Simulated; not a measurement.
# NaSrTiBiO6: densities and their differences, part 2 of 2

For NaSrTiBiO6 at its listed geometry, this session asks how the density differs from that of free atoms, which states sit where, how the functional moves the density, where an added electron goes and how the density follows a moved atom.

DFT PBE+U, scalar-relativistic, plane waves, PAW. Earlier steps stand in the parts before.

## 6. Adding 0.5 electron a cell

A uniform background keeps the cell neutral, and the atoms stay fixed.

Input file input.yaml:

```yaml
crystal:
  lattice:
    - [0.0, 4.06270878, 4.06270878]
    - [4.06270878, 0.0, 4.06270878]
    - [4.06270878, 4.06270878, 0.0]
  atoms:
    - { symbol: Na, position: [0.25, 0.25, 0.25] }
    - { symbol: Sr, position: [0.75, 0.75, 0.75] }
    - { symbol: Ti, position: [0.5, 0.5, 0.5] }
    - { symbol: Bi, position: [0.0, 0.0, 0.0] }
    - { symbol: O, position: [0.74133935, 0.25866065, 0.25866065] }
    - { symbol: O, position: [0.25866065, 0.74133935, 0.74133935] }
    - { symbol: O, position: [0.74133935, 0.74133935, 0.25866065] }
    - { symbol: O, position: [0.25866065, 0.25866065, 0.74133935] }
    - { symbol: O, position: [0.25866065, 0.74133935, 0.25866065] }
    - { symbol: O, position: [0.74133935, 0.25866065, 0.74133935] }
total_charge: -0.5
basis:
  ecutwfc: 420
  fft_grid_basis: typed
kpoints:
  mp_grid: { grid: [6, 6, 6] }
hamiltonian:
  xc: pbe
  hubbard: { sites: [{ species: Ti, l: d, u_eff: 4.0 }] }
scf:
  occupations: { method: gaussian, width: 0.05 }
output:
  forces: true
  stress: true
  eigenvalues: true
  bader: true
  write_density: true
  volumetric_format: npy
```

The run is started by

```
$ dft run input.yaml --threads 2 --pin off --max-ram 4096MiB --backend cpu --events-out ev --progress --plain --runs-dir out
```

What it wrote, cut to the lines that bear on the results:

```text
Warning: RAYON_NUM_THREADS=2 ignored (pool sized by the plan → 2); use --threads N
Na: projections on atomic orbitals take those of the free atom [He] 2s2 2p6 3s1, of charge +0.00 (hamiltonian.pseudopotentials.projection_atoms); the dataset's partial waves leave at most 1.8e-8 of an orbital's norm unspanned inside its sphere
Sr: projections on atomic orbitals take those of the free atom [Ar 3d10] 4s2 4p6 5s2, of charge +0.00 (hamiltonian.pseudopotentials.projection_atoms); the dataset's partial waves leave at most 2.8e-6 of an orbital's norm unspanned inside its sphere
Ti: projections on atomic orbitals take those of the free atom [Ne] 3s2 3p6 3d2 4s2, of charge +0.00 (hamiltonian.pseudopotentials.projection_atoms); the dataset's partial waves leave at most 4.1e-7 of an orbital's norm unspanned inside its sphere
[...]
  atom   4  Bi    -0.00000000     0.00000000    -0.00000000
  atom   5  O      0.46890125     0.00000000    -0.00000000
  atom   6  O     -0.46890125    -0.00000000     0.00000000
  atom   7  O      0.00000000    -0.00000000    -0.46890125
  atom   8  O     -0.00000000     0.00000000     0.46890125
[...]
--- Stress (GPa, compression-positive) ---
        1.148731       0.000000      -0.000000
       -0.000000       1.148731       0.000000
       -0.000000       0.000000       1.148731
  P = ⅓ Tr σ = 1.1487 GPa (11.487 kbar)
--- Band table (eV; the first three rows and the last of 16) ---
[...]
Occupation matrices written to <dir>
--- Bader charges: 10 sites ---
  site symbol  charge [e]  shift [e]
     0     Na      0.8893     0.0000
     1     Sr      1.5935     0.0000
     2     Ti      2.3316     0.0035
     3     Bi      2.3660     0.0046
     4      O     -1.2801     0.0013
     5      O     -1.2801     0.0013
     6      O     -1.2801     0.0013
     7      O     -1.2801     0.0013
     8      O     -1.2801     0.0013
     9      O     -1.2801     0.0013
  estimated error of the sums over rays = 4.4e-4 e
```

It took 70 s on 2 threads of Arm Neoverse N1, shared host; peak memory 0.53 GiB.

Change of density for each electron added.

Density after less before, for each carrier, in a lattice plane of the grid's cell (edges 5.75 and 5.75 Å, at 0.250 of the third edge), which holds Na and O.

Ten even steps from '0' (-28.16 × 10⁻³ per Å³) to '9' (156.72 × 10⁻³ per Å³):
```
111111111111111111112222
211122111111111222111222
211232111111111113321122
111268101111111102962112
111259601211111210695211
111123102221111222012211
111112101222111122101221
111111111121111112211111
111111111111111111111111
111111111111111111111111
111111111111111221111111
111111111111111222211111
111111111111111122111111
111111111111111100001111
111111211111111112621111
111111111111111123994221
111111111111111112343211
111111111111111111111111
111111111111111111111111
111111111111111111112221
```
Columns run along the first of these edges and rows up along the second, over one cell in 24 and 20 even steps from the bottom left corner. Atoms in the plane (fractional): Na at (0.25, 0.25), O at (0.74, 0.26), O at (0.26, 0.74), O at (0.74, 0.74).

**Describe the change of density.**

In space (atomic cells sized by Bader volumes, not orbital character) the change of density that the added electron brings, screening included, divides as O about 65 %, Bi about 15 %, Ti about 10 %, Sr little and Na little; this need not match the band edge's orbital character. There is almost no counter-flow of charge.

## 7. Moving Bi4 by 0.10 Å

The shift is (0.100, 0.000, 0.000) Å; all periodic copies of the atom move with it.

Input file input.yaml:

```yaml
crystal:
  lattice:
    - [0.0, 4.06270878, 4.06270878]
    - [4.06270878, 0.0, 4.06270878]
    - [4.06270878, 4.06270878, 0.0]
  atoms:
    - { symbol: Na, position: [0.25, 0.25, 0.25] }
    - { symbol: Sr, position: [0.75, 0.75, 0.75] }
    - { symbol: Ti, position: [0.5, 0.5, 0.5] }
    - { symbol: Bi, position: [-0.0123070598, 0.0123070598, 0.0123070598] }
    - { symbol: O, position: [0.74133935, 0.25866065, 0.25866065] }
    - { symbol: O, position: [0.25866065, 0.74133935, 0.74133935] }
    - { symbol: O, position: [0.74133935, 0.74133935, 0.25866065] }
    - { symbol: O, position: [0.25866065, 0.25866065, 0.74133935] }
    - { symbol: O, position: [0.25866065, 0.74133935, 0.25866065] }
    - { symbol: O, position: [0.74133935, 0.25866065, 0.74133935] }
basis:
  ecutwfc: 420
  fft_grid_basis: typed
kpoints:
  mp_grid: { grid: [6, 6, 6] }
hamiltonian:
  xc: pbe
  hubbard: { sites: [{ species: Ti, l: d, u_eff: 4.0 }] }
scf:
  occupations: { method: gaussian, width: 0.05 }
output:
  forces: true
  stress: true
  eigenvalues: true
  bader: true
  write_density: true
  volumetric_format: npy
```

The run is started by

```
$ dft run input.yaml --threads 2 --pin off --max-ram 4096MiB --backend cpu --events-out ev --progress --plain --runs-dir out
```

What it wrote, cut to the lines that bear on the results:

```text
Warning: RAYON_NUM_THREADS=2 ignored (pool sized by the plan → 2); use --threads N
Na: projections on atomic orbitals take those of the free atom [He] 2s2 2p6 3s1, of charge +0.00 (hamiltonian.pseudopotentials.projection_atoms); the dataset's partial waves leave at most 1.8e-8 of an orbital's norm unspanned inside its sphere
Sr: projections on atomic orbitals take those of the free atom [Ar 3d10] 4s2 4p6 5s2, of charge +0.00 (hamiltonian.pseudopotentials.projection_atoms); the dataset's partial waves leave at most 2.8e-6 of an orbital's norm unspanned inside its sphere
Ti: projections on atomic orbitals take those of the free atom [Ne] 3s2 3p6 3d2 4s2, of charge +0.00 (hamiltonian.pseudopotentials.projection_atoms); the dataset's partial waves leave at most 4.1e-7 of an orbital's norm unspanned inside its sphere
[...]
  atom   4  Bi    -2.72695079    -0.00000000     0.00000000
  atom   5  O      0.67745872     0.00000000    -0.00000000
  atom   6  O      0.58662499    -0.00000000     0.00000000
  atom   7  O      0.01050216     0.00466230     0.30314003
  atom   8  O      0.01050216    -0.00466230    -0.30314003
[...]
--- Stress (GPa, compression-positive) ---
        0.479627       0.000000      -0.000000
        0.000000      -0.941450      -0.615162
       -0.000000      -0.615162      -0.941450
  P = ⅓ Tr σ = -0.4678 GPa (-4.678 kbar)
--- Band table (eV; the first three rows and the last of 46) ---
[...]
Occupation matrices written to <dir>
--- Bader charges: 10 sites ---
  site symbol  charge [e]  shift [e]
     0     Na      0.8963     0.0000
     1     Sr      1.6193     0.0000
     2     Ti      2.3838     0.0035
     3     Bi      2.5050     0.0053
     4      O     -1.2387     0.0026
     5      O     -1.2283     0.0007
     6      O     -1.2344     0.0014
     7      O     -1.2344     0.0014
     8      O     -1.2343     0.0014
     9      O     -1.2343     0.0014
  estimated error of the sums over rays = 5.0e-4 e
```

It took 1.8 min on 2 threads of Arm Neoverse N1, shared host; peak memory 0.72 GiB.

Change of the density less the rigid motion of the neutral atom's own density.

About 0.17 e is rearranged in the cell. 

The force on it changes by 2.73 eV/Å along the move, against it: a stiffness of about 27 eV/Å² for this sublattice shift.

## 8. What came out

The summary covers parts 1 to 2.

| quantity | value |
| --- | --- |
| gap on the mesh | 0.64 eV |
| pressure | -0.9 GPa |
| Bader charges | Na +0.90, Sr +1.62, Ti +2.38, Bi +2.50, O -1.23 e |
| the top of the valence band | O 2p (over 95 %) |
| the bottom of the conduction band | O 2p (40 %), Ti 3d (25 %) and Bi 6s (25 %) |
| with PBE | gap 0.69 eV, -1.4 GPa, 64 s against 72 s |
| stiffness against the shift of Bi4 | 27.3 eV/Å² |

**Reading.** In space (atomic cells sized by Bader volumes, not orbital character) the change of density that the added electron brings, screening included, divides as O about 65 %, Bi about 15 %, Ti about 10 %, Sr little and Na little; this need not match the band edge's orbital character. Spin-orbit coupling is left out, which matters for the bands of Bi. The final runs have no spin polarisation, so no magnetic state was tried and one may lie lower.
